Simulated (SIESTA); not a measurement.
Mn2Ge, 3 atoms in the cell. The typed cell holds 3 atoms: a = 3.862 Å, b = 3.862 Å, c = 3.862 Å, α = 60.00°, β = 60.00°, γ = 60.00°. The cell comes from a database or a generator and needn't be the stable form of this composition. The cell isn't the ideal one: atoms moved at random, drawn with an rms of 0.05 Å.

| Property | Result |
| --- | --- |
| Program | SIESTA 5.4.2 |
| Task | single point |
| Functional | PBE |
| Potentials or basis | PseudoDojo 0.4 standard (PBE files) |
| Basis | DZP (energy shift 0.003 Ry; two zetas on semicore shells) |
| Grid cutoff | 800 Ry |
| Energy shift | 0.003 Ry |
| k mesh | 8 × 8 × 8 |
| Occupations | fermi-dirac, width 0.05 eV |
| Spin | collinear spin, ferromagnetic start |
| Starting moments | [0.0, 4.0, 4.0] μB |

Potentials or basis: PseudoDojo 0.4 standard (PBE files), DZP (energy shift 0.003 Ry; two zetas on semicore shells).

Run with:

```bash
$ siesta < Mn2Ge.fdf > Mn2Ge.out 2>&1
```

Hardware: 1 thread of Arm Neoverse V2, on a shared host.

Estimate the wall time of this run.

It took 8 min on 1 thread of Arm Neoverse V2, with other jobs on the host, peak memory 0.35 GiB. Counts: scf iterations 43, k points 296, bands 69.
